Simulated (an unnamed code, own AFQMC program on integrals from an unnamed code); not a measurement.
# W₂ (singlet): AFQMC on the coupled-cluster ladder at distance W1–W2 = 1.570 Å, def2-SVP

How near does AFQMC come to the top of the ladder for W₂ (singlet)?

Method: def2-SVP, frozen cores; program: unnamed code, Gaussian basis, and an in-house AFQMC program on its integrals; all values are calculated.

To be run: PBE (unrestricted); CCSD(T) on RHF; CCSDT(Q) on RHF; r2SCAN (unrestricted); PBE0 (unrestricted); B3LYP (unrestricted); wB97M-V (unrestricted); B2PLYP (unrestricted); Phaseless AFQMC, CISD trial on RHF; UHF; CCSD(T) on UHF; CCSDT(Q) on UHF.

27 further runs of the same task are left out: 17 that didn't finish, 10 set aside as unsound or not needed.

### 1 What is computed

The geometry derives from a PBE0/def2-TZVP stationary point (not a proven minimum). One bond is set to the value named and the two fragments are kept rigid. No spin-orbit coupling is included. Elements past krypton take def2 core potentials.

2 atoms, charge 0, spin multiplicity 1.

Atoms are counted from 1 here; the program's logs count them from 0.

Bond lengths: W1–W2 1.570 Å.

### 2 PBE (unrestricted)

The input, in.yaml:

```yaml
crystal:
  periodic: [false, false, false]
  atoms:
    - {symbol: W, position_ang: [0.000000, 0.000000, 0.000000]}
    - {symbol: W, position_ang: [0.000000, 0.000000, 1.570000]}
basis:
  gaussian: {orbitals: def2-SVP}
magnetization: {spin_polarized: true, initial_magnetization: 0}
hamiltonian: {xc: {name: PBE}}
output: {orbitals: {seedname: orbitals}}
```

Command:

```
$ dft run in.yaml --threads 1 --pin off --events-out ev --progress --plain --max-ram 5632MiB --backend cpu
```

The program printed:

```text
Functional definition: PBE
  name "PBE"
  cite "Perdew, Burke & Ernzerhof, Phys. Rev. Lett. 77, 3865 (1996) doi:10.1103/PhysRevLett.77.3865"
  parent pbe
  parameter kappa = 0.804
  parameter beta = 0.06672455060314922
  exchange = pbe_x(kappa = kappa, mu = beta*pi^2/3)
  correlation = pbe_c(beta = beta)
614 factors; their error is unknown
mean field evaluation 1: about -3626.7873 eV, gradient 4.3e1 eV
mean field evaluation 2: about -3581.8454 eV, gradient 9.6e1 eV
mean field evaluation 4: about -3635.6892 eV, gradient 2.0e0 eV
mean field evaluation 8: about -3635.6845 eV, gradient 2.2e-1 eV
mean field evaluation 16: about -3634.0020 eV, gradient 3.4e0 eV
mean field -3635.68470625 eV, -133.6089485992 hartree, gradient 2.2e-6 eV, S^2 0.000000; 1 other end points of the search recorded, 0 dependent functions left out
reference -3635.68473208 eV, -133.6089495481 hartree; 14, 14 occupied and 50, 50 virtual orbitals, 614 factors
Total energy: -3635.68473208 eV, -133.6089495481 hartree
```

Run time: 2 s. Hardware: 1 thread of AMD EPYC 7R13 (Zen 3), shared host; peak memory 0.74 GiB.

From the report: ⟨S²⟩ of the determinant 0.000 (pure singlet: 0.00).

### 3 CCSD(T) on RHF

The input, in.yaml:

```yaml
crystal:
  periodic: [false, false, false]
  atoms:
    - {symbol: W, position_ang: [0.000000, 0.000000, 0.000000]}
    - {symbol: W, position_ang: [0.000000, 0.000000, 1.570000]}
basis:
  gaussian: {orbitals: def2-SVP}
magnetization: {spin_polarized: false}
correlation: {method: ccsd_t, electrons: outside_noble_gas, hamiltonian_folder: ham}
```

Command:

```
$ dft run in.yaml --threads 1 --pin off --events-out ev --progress --plain --max-ram 16896MiB --backend cuda --devices 0, --max-vram 18GiB
```

The program printed:

```text
Functional definition: HF
  name "HF"
  cite "Fock, Z. Phys. 61, 126 (1930) doi:10.1007/BF01340294"
  parent pbe
  exchange = exact_x
  correlation = 0
634 factors; integrals over basis functions are off by at most 9.2e-4 eV
mean field evaluation 1: about -3589.4406 eV, gradient 3.7e1 eV
mean field evaluation 2: about -3589.4773 eV, gradient 3.7e1 eV
mean field evaluation 4: about -3592.6289 eV, gradient 1.8e0 eV
mean field evaluation 8: about -3592.6595 eV, gradient 2.6e-4 eV
mean field evaluation 16: about -3592.6270 eV, gradient 1.6e-1 eV
mean field evaluation 32: about -3585.7501 eV, gradient 2.2e0 eV
mean field -3592.65949967 eV, -132.0278014206 hartree, gradient 3.5e-6 eV, S^2 0.000000; 1 other end points of the search recorded, 0 dependent functions left out; unrestricted orbitals would lower it
determinant -3592.65949967 eV, -132.0278014206 hartree, with singles and doubles -3602.92958401 eV, -132.4052200588 hartree
determinant -3589.39095799 eV, -131.9076847294 hartree, with singles and doubles -3598.94583175 eV, -132.2588198636 hartree
8 core orbitals not correlated: weight in the atoms' cores, before any rotation towards them, 0.985 or more for the frozen orbitals, at most 0.013 for the correlated occupied ones
reference -3592.65949967 eV, -132.0278014206 hartree; 6, 6 occupied and 50, 50 virtual orbitals, 634 factors
second order -14.05368140 eV of doubles, -0.00000000 eV of singles
cycle   1  -10.26888313 eV  change    1.2e-3 eV  update   1.3e-3
cycle   2  -10.27095684 eV  change   -2.1e-3 eV  update   7.8e-4
cycle   3  -10.27020824 eV  change    7.5e-4 eV  update   3.6e-4
cycle   4  -10.27104580 eV  change   -8.4e-4 eV  update   7.5e-5
cycle   5  -10.27071912 eV  change    3.3e-4 eV  update   3.8e-5
cycle   6  -10.27073086 eV  change   -1.2e-5 eV  update   8.1e-6
perturbative correction -0.78196670 eV, -0.0287367460 hartree
Total energy: -3603.71219722 eV, -132.4339805640 hartree
```

Run time: 3.4 s. Hardware: 1 × NVIDIA H100 80GB HBM3 with 1 thread of AMD EPYC 7R13 (Zen 3), shared host; peak host memory 0.79 GiB.

From the report: correlation -11.0527 eV; T1 0.023; largest double amplitude 0.14.

This run also writes the integrals to the folder ham.

### 4 CCSDT(Q) on RHF

in.yaml, as its differences from that of step 3:

```diff
@@ -8,2 +8,2 @@
 magnetization: {spin_polarized: false}
-correlation: {method: ccsd_t, electrons: outside_noble_gas, hamiltonian_folder: ham}
+correlation: {method: ccsdt_q, electrons: outside_noble_gas}
```

The command is unchanged.

The program printed:

```text
Functional definition: HF
  name "HF"
  cite "Fock, Z. Phys. 61, 126 (1930) doi:10.1007/BF01340294"
  parent pbe
  exchange = exact_x
  correlation = 0
1162 factors; integrals over basis functions are off by at most 1.3e-7 eV
mean field evaluation 1: about -3589.4597 eV, gradient 3.7e1 eV
mean field evaluation 2: about -3589.4736 eV, gradient 3.7e1 eV
mean field evaluation 4: about -3592.6294 eV, gradient 1.7e0 eV
mean field evaluation 8: about -3592.6598 eV, gradient 2.5e-4 eV
mean field evaluation 16: about -3592.6460 eV, gradient 1.6e-1 eV
mean field evaluation 32: about -3585.7493 eV, gradient 2.2e0 eV
a density is far from that of the atoms, so the factors are made again for it
1226 factors; integrals over basis functions are off by at most 9.9e-8 eV
mean field evaluation 64: about -3592.6598 eV, gradient 2.5e-4 eV
mean field evaluation 96: about -3585.7985 eV, gradient 5.7e-4 eV
mean field -3592.65976554 eV, -132.0278111915 hartree, gradient 3.9e-6 eV, S^2 0.000000; 2 other end points of the search recorded, 0 dependent functions left out; unrestricted orbitals would lower it
determinant -3592.65976554 eV, -132.0278111915 hartree, with singles and doubles -3602.92983580 eV, -132.4052293122 hartree
determinant -3589.39123000 eV, -131.9076947256 hartree, with singles and doubles -3598.94610411 eV, -132.2588298727 hartree
8 core orbitals not correlated: weight in the atoms' cores, before any rotation towards them, 0.985 or more for the frozen orbitals, at most 0.013 for the correlated occupied ones
reference -3592.65976554 eV, -132.0278111915 hartree; 6, 6 occupied and 50, 50 virtual orbitals, 1226 factors
second order -14.05369842 eV of doubles, -0.00000000 eV of singles
cycle   1  -8.05854819 eV  change     6.0e0 eV  update   3.7e-1
cycle   2  -10.66827885 eV  change    -2.6e0 eV  update   2.8e-1
cycle   3  -10.82072534 eV  change   -1.5e-1 eV  update   2.9e-2
cycle   4  -10.84812817 eV  change   -2.7e-2 eV  update   2.2e-2
cycle   5  -10.90874531 eV  change   -6.1e-2 eV  update   1.1e-2
cycle   6  -10.91900648 eV  change   -1.0e-2 eV  update   3.7e-3
cycle   7  -10.91500985 eV  change    4.0e-3 eV  update   1.9e-3
cycle   8  -10.91625727 eV  change   -1.2e-3 eV  update   7.9e-4
cycle   9  -10.91740821 eV  change   -1.2e-3 eV  update   3.3e-4
cycle  10  -10.91728744 eV  change    1.2e-4 eV  update   1.3e-4
cycle  11  -10.91723820 eV  change    4.9e-5 eV  update   4.8e-5
cycle  12  -10.91725350 eV  change   -1.5e-5 eV  update   2.1e-5
cycle  13  -10.91724050 eV  change    1.3e-5 eV  update   9.3e-6
cycle  14  -10.91722099 eV  change    2.0e-5 eV  update   4.2e-6
cycle  15  -10.91721718 eV  change    3.8e-6 eV  update   1.6e-6
cycle  16  -10.91721777 eV  change   -5.9e-7 eV  update   3.1e-7
perturbative correction -0.21582756 eV, -0.0079315164 hartree
Total energy: -3603.79281087 eV, -132.4369430611 hartree
```

Wall time 8.5 s (1 × NVIDIA H100 80GB HBM3 with 1 thread of AMD EPYC 7R13 (Zen 3), shared host); peak host memory 0.82 GiB.

From the report: correlation -11.1330 eV; T1 0.021; largest double amplitude 0.17.

### 5 r2SCAN (unrestricted)

in.yaml, as its differences from that of step 4:

```diff
@@ -7,3 +7,3 @@
   gaussian: {orbitals: def2-SVP}
-magnetization: {spin_polarized: false}
-correlation: {method: ccsdt_q, electrons: outside_noble_gas}
+magnetization: {spin_polarized: true, initial_magnetization: 0}
+hamiltonian: {xc: {name: r2SCAN}}
```

Command:

```
$ dft run in.yaml --threads 1 --pin off --events-out ev --progress --plain --max-ram 5632MiB --backend cpu
```

The program printed:

```text
Functional definition: r2SCAN
  name "r2SCAN"
  cite "Furness, Kaplan, Ning, Perdew & Sun, J. Phys. Chem. Lett. 11, 8208 (2020) doi:10.1021/acs.jpclett.0c02405"
  cite "Furness, Kaplan, Ning, Perdew & Sun, J. Phys. Chem. Lett. 11, 9248 (2020) doi:10.1021/acs.jpclett.0c03077"
  parent r2scan
  parameter k0 = 0.174
  parameter k1 = 0.065
  parameter a1 = 4.9479
  exchange = r2scan_x(k0 = k0, k1 = k1, a1 = a1)
  correlation = r2scan_c
614 factors; their error is unknown
mean field evaluation 1: about -3627.0476 eV, gradient 4.0e1 eV
mean field evaluation 2: about -3597.2313 eV, gradient 7.9e1 eV
mean field evaluation 4: about -3634.6989 eV, gradient 9.1e-1 eV
mean field evaluation 8: about -3634.6735 eV, gradient 2.5e-1 eV
mean field evaluation 16: about -3634.6723 eV, gradient 3.3e-1 eV
mean field evaluation 32: about -3634.6753 eV, gradient 1.3e-5 eV
mean field -3634.67527350 eV, -133.5718526297 hartree, gradient 5.7e-6 eV, S^2 0.079759; 6 other end points of the search recorded, 0 dependent functions left out
reference -3634.67529101 eV, -133.5718532731 hartree; 14, 14 occupied and 50, 50 virtual orbitals, 614 factors
Total energy: -3634.67529101 eV, -133.5718532731 hartree
```

Wall time 20 s (1 thread of AMD EPYC 7R13 (Zen 3), shared host); peak memory 0.74 GiB.

From the report: ⟨S²⟩ of the determinant 0.080 (pure singlet: 0.00).

### 6 PBE0 (unrestricted)

in.yaml, as its differences from that of step 5:

```diff
@@ -8,2 +8,3 @@
 magnetization: {spin_polarized: true, initial_magnetization: 0}
-hamiltonian: {xc: {name: r2SCAN}}
+hamiltonian: {xc: {name: PBE0}}
+output: {orbitals: {seedname: orbitals}}
```

Same command.

The program printed:

```text
Functional definition: PBE0
  name "PBE0"
  cite "Adamo & Barone, J. Chem. Phys. 110, 6158 (1999) doi:10.1063/1.478522"
  cite "Perdew, Burke & Ernzerhof, Phys. Rev. Lett. 77, 3865 (1996) doi:10.1103/PhysRevLett.77.3865"
  parent pbe
  parameter a = 0.25
  parameter kappa = 0.804
  parameter beta = 0.06672455060314922
  exchange = (1 - a)*pbe_x(kappa = kappa, mu = beta*pi^2/3) + a*exact_x
  correlation = pbe_c(beta = beta)
634 factors; integrals over basis functions are off by at most 9.2e-4 eV
mean field evaluation 1: about -3625.5927 eV, gradient 3.8e1 eV
mean field evaluation 2: about -3621.8110 eV, gradient 5.0e1 eV
mean field evaluation 4: about -3632.3780 eV, gradient 4.3e-1 eV
mean field evaluation 8: about -3632.4898 eV, gradient 8.4e-3 eV
mean field evaluation 16: about -3632.4898 eV, gradient 1.6e-5 eV
mean field -3632.48984689 eV, -133.4915396833 hartree, gradient 8.9e-7 eV, S^2 0.000000; 1 other end points of the search recorded, 0 dependent functions left out
reference -3632.48986612 eV, -133.4915403899 hartree; 14, 14 occupied and 50, 50 virtual orbitals, 634 factors
Total energy: -3632.48986612 eV, -133.4915403899 hartree
```

Run time: 4.3 s. Hardware: 1 thread of AMD EPYC 7R13 (Zen 3), shared host; peak memory 1.6 GiB.

From the report: ⟨S²⟩ of the determinant 0.000 (pure singlet: 0.00).

### 7 B3LYP (unrestricted)

in.yaml, as its differences from that of step 6:

```diff
@@ -8,3 +8,2 @@
 magnetization: {spin_polarized: true, initial_magnetization: 0}
-hamiltonian: {xc: {name: PBE0}}
-output: {orbitals: {seedname: orbitals}}
+hamiltonian: {xc: {name: B3LYP}}
```

The command is unchanged.

The program printed:

```text
Functional definition: B3LYP
  name "B3LYP"
  cite "Stephens, Devlin, Chabalowski & Frisch, J. Phys. Chem. 98, 11623 (1994) doi:10.1021/j100096a001"
  cite "Becke, Phys. Rev. A 38, 3098 (1988) doi:10.1103/PhysRevA.38.3098"
  cite "Lee, Yang & Parr, Phys. Rev. B 37, 785 (1988) doi:10.1103/PhysRevB.37.785"
  cite "Vosko, Wilk & Nusair, Can. J. Phys. 58, 1200 (1980) doi:10.1139/p80-159"
  parameter a0 = 0.2
  parameter ax = 0.72
  parameter ac = 0.81
  exchange = (1 - a0 - ax)*slater_x + ax*b88_x + a0*exact_x
  correlation = (1 - ac)*vwn_rpa_c + ac*lyp_c
634 factors; integrals over basis functions are off by at most 9.2e-4 eV
mean field evaluation 1: about -3626.7208 eV, gradient 3.9e1 eV
mean field evaluation 2: about -3620.2405 eV, gradient 5.6e1 eV
mean field evaluation 4: about -3634.0589 eV, gradient 7.0e-1 eV
mean field evaluation 8: about -3634.1463 eV, gradient 5.6e-2 eV
mean field evaluation 16: about -3634.1463 eV, gradient 7.6e-5 eV
mean field -3634.14628926 eV, -133.5524128175 hartree, gradient 2.9e-6 eV, S^2 0.000000; 1 other end points of the search recorded, 0 dependent functions left out
reference -3634.14644630 eV, -133.5524185886 hartree; 14, 14 occupied and 50, 50 virtual orbitals, 634 factors
Total energy: -3634.14644630 eV, -133.5524185886 hartree
```

Wall time 3.1 s (1 thread of AMD EPYC 7R13 (Zen 3), shared host); peak memory 1.6 GiB.

From the report: ⟨S²⟩ of the determinant 0.000 (pure singlet: 0.00).

### 8 wB97M-V (unrestricted)

in.yaml, as its differences from that of step 7:

```diff
@@ -8,2 +8,3 @@
 magnetization: {spin_polarized: true, initial_magnetization: 0}
-hamiltonian: {xc: {name: B3LYP}}
+hamiltonian: {xc: {name: wB97M-V}}
+output: {orbitals: {seedname: orbitals}}
```

Same command.

The program printed:

```text
Functional definition: wB97M-V
  name "wB97M-V"
  cite "Mardirossian & Head-Gordon, J. Chem. Phys. 144, 214110 (2016) doi:10.1063/1.4952647"
  cite "Becke, J. Chem. Phys. 107, 8554 (1997) doi:10.1063/1.475007"
  cite "Vydrov & Van Voorhis, J. Chem. Phys. 133, 244103 (2010) doi:10.1063/1.3521275"
  # Of w^i u^j: cxij and so on, Table III.
  parameter omega = 0.3/bohr
  parameter cx = 0.15
  parameter cx01 = 1.007
  parameter cx10 = 0.259
  parameter css00 = 0.443
  parameter css04 = -1.437
  parameter css10 = -4.535
  parameter css20 = -3.390
  parameter css43 = 4.278
  parameter cos00 = 1.000
  parameter cos10 = 1.358
  parameter cos20 = 2.924
  parameter cos21 = -8.812
  parameter cos60 = -1.390
  parameter cos61 = 9.142
  parameter b = 6.0
  parameter c = 0.01
  gx(w, u) = 1 - cx + cx01*u + cx10*w
  gss(w, u) = css00 + css04*u^4 + css10*w + css20*w^2 + css43*w^4*u^3
  gos(w, u) = cos00 + cos10*w + (cos20 + cos21*u)*w^2 + (cos60 + cos61*u)*w^6
  exchange = spin_sum(e_x_unif_sr(omega)*gx(b97_w, b97_u_x)) + cx*exact_x_sr(omega) + exact_x_lr(omega)
  correlation = spin_sum(e_c_pw_mod_same_spin*gss(b97_w, b97_u_same))
      + integral(e_c_pw_mod_opposite_spin*gos(b97_w_opposite, b97_u_opposite)) + vv10(b, c)
644 factors; their error is unknown
150 factors; integrals over basis functions are off by at most 5.9e-4 eV
mean field evaluation 1: about -3622.4845 eV, gradient 3.2e1 eV
mean field evaluation 2: about -3624.3537 eV, gradient 2.7e1 eV
mean field evaluation 4: about -3627.1232 eV, gradient 2.9e-1 eV
mean field evaluation 8: about -3627.1825 eV, gradient 1.3e-2 eV
mean field evaluation 16: about -3627.1907 eV, gradient 3.6e-1 eV
mean field evaluation 32: about -3627.1825 eV, gradient 1.9e-4 eV
mean field -3627.19282045 eV, -133.2968775520 hartree, gradient 1.7e-5 eV, S^2 0.187548; 4 other end points of the search recorded, 0 dependent functions left out
reference -3627.19285015 eV, -133.2968786435 hartree; 14, 14 occupied and 50, 50 virtual orbitals, 644 factors
Total energy: -3627.19285015 eV, -133.2968786435 hartree
```

Wall time 36 s (1 thread of AMD EPYC 7R13 (Zen 3), shared host); peak memory 1.6 GiB.

From the report: ⟨S²⟩ of the determinant 0.188 (pure singlet: 0.00).

### 9 B2PLYP (unrestricted)

in.yaml, as its differences from that of step 8:

```diff
@@ -8,3 +8,3 @@
 magnetization: {spin_polarized: true, initial_magnetization: 0}
-hamiltonian: {xc: {name: wB97M-V}}
-output: {orbitals: {seedname: orbitals}}
+hamiltonian: {xc: {name: B2PLYP}}
+correlation: {electrons: outside_noble_gas}
```

Same command.

The program printed:

```text
Functional definition: B2PLYP
  name "B2PLYP"
  cite "Grimme, J. Chem. Phys. 124, 034108 (2006) doi:10.1063/1.2148954"
  cite "Becke, Phys. Rev. A 38, 3098 (1988) doi:10.1103/PhysRevA.38.3098"
  cite "Lee, Yang & Parr, Phys. Rev. B 37, 785 (1988) doi:10.1103/PhysRevB.37.785"
  parameter a = 0.53
  parameter c = 0.27
  exchange = (1 - a)*b88_x + a*exact_x
  correlation = (1 - c)*lyp_c + c*(mp2_os + mp2_ss)
634 factors; integrals over basis functions are off by at most 9.2e-4 eV
mean field evaluation 1: about -3612.3872 eV, gradient 3.3e1 eV
mean field evaluation 2: about -3612.7235 eV, gradient 3.3e1 eV
mean field evaluation 4: about -3617.7667 eV, gradient 6.3e-1 eV
mean field evaluation 8: about -3617.7848 eV, gradient 4.1e-2 eV
mean field evaluation 16: about -3617.7848 eV, gradient 6.2e-6 eV
mean field evaluation 32: about -3617.4755 eV, gradient 2.2e0 eV
mean field -3617.81339392 eV, -132.9521899846 hartree, gradient 7.6e-6 eV, S^2 0.303869; 6 other end points of the search recorded, 0 dependent functions left out
8 core orbitals not correlated: weight in the atoms' cores, before any rotation towards them, 0.984 or more for the frozen orbitals, at most 0.013 for the correlated occupied ones
reference -3617.81349296 eV, -132.9521936243 hartree; 6, 6 occupied and 50, 50 virtual orbitals, 634 factors
second order -17.40830302 eV of doubles, -0.00000000 eV of singles
Total energy: -3622.51373478 eV, -133.1249243251 hartree
```

Wall time 11 s (1 thread of AMD EPYC 7R13 (Zen 3), shared host); peak memory 1.6 GiB.

From the report: ⟨S²⟩ of the determinant 0.304 (pure singlet: 0.00).

### 10 Phaseless AFQMC, CISD trial on RHF

It reads the integrals that the CCSD(T) run on this determinant wrote.

Command:

```
$ afqmc ham --method phaseless --trial cisd --walkers 4000 --populations 20 --least-time 60 --time-step 0.005 --steps-per-block 50 --equilibration-blocks 40 --max-blocks 4000 --target-error 0.00021 --factor-cut 1e-05 --seed 7930 --release-times 0.24,0.6,1.2,2,3,4.2 --release-step 0.04 --release-every 3 --taylor-order 6
```

The program printed:

```text
orbitals 56  electrons 6 6  factors 508 of 634
reference energy -132.02780142 Eh
CCSD correlation -0.37744177 Eh in 12 cycles, weight of the determinant in the CISD state 0.8146
energy of the start -132.405212 Eh
 block  time / (1/Eh)  mean weight  energy / Eh
     1     0.250  0.9997  -132.394600
     2     0.500  0.9999  -132.401513
     3     0.750  1.0003  -132.410199
     4     1.000  1.0001  -132.417168
     5     1.250  0.9996  -132.421958
     6     1.500  0.9999  -132.421574
     7     1.750  0.9999  -132.423982
     8     2.000  1.0001  -132.428978
     9     2.250  0.9997  -132.429787
    10     2.500  1.0001  -132.432079
    17     4.250  1.0003  -132.429428
    25     6.250  1.0002  -132.428932
    33     8.250  1.0000  -132.436273
    41    10.250  1.0004  -132.433477
    49    12.250  1.0001  -132.428136
    57    14.250  0.9999  -132.431255
    65    16.250  1.0002  -132.433269
    73    18.250  1.0001  -132.426409
    81    20.250  0.9998  -132.430143
    89    22.250  0.9996  -132.427611
    97    24.250  0.9998  -132.432583
   105    26.250  0.9997  -132.432263
   113    28.250  1.0000  -132.432724
   121    30.250  1.0001  -132.429792
   129    32.250  1.0000  -132.432350
   137    34.250  1.0000  -132.431577
   145    36.250  1.0001  -132.432864
   153    38.250  0.9999  -132.431245
   161    40.250  1.0002  -132.432827
   169    42.250  0.9998  -132.436092
   177    44.250  0.9998  -132.436339
   185    46.250  1.0000  -132.431138
   193    48.250  1.0001  -132.432660
   201    50.250  1.0000  -132.433045
   209    52.250  1.0000  -132.434583
   217    54.250  1.0000  -132.434077
   225    56.250  0.9999  -132.431895
   233    58.250  0.9999  -132.429229
   241    60.250  1.0000  -132.442605
   249    62.250  0.9999  -132.430687
   257    64.250  1.0000  -132.430389
   265    66.250  1.0000  -132.432874
   273    68.250  0.9996  -132.427437
   281    70.250  1.0000  -132.441118
   289    72.250  1.0000  -132.434500
   297    74.250  1.0002  -132.434984
   305    76.250  1.0001  -132.428507
   313    78.250  1.0000  -132.438906
   321    80.250  1.0002  -132.434631
error from the spread of 20 populations
released: time / (1/Eh)  energy / Eh  error  mean overlap
  0.24  -132.433529  0.000347  0.9987
  0.60  -132.433670  0.000178  0.9986
  1.20  -132.433983  0.000190  0.9978
  2.00  -132.434010  0.000275  0.9955
  3.00  -132.434433  0.000336  0.9908
  4.20  -132.434116  0.000404  0.9852
energy -132.433373 +/- 0.000357 Eh
```

Energy -3603.6957 ± 0.0097 eV. Caveats: constraint bias not in the error; error above the target.

(Part 1 of 2 ends here.)
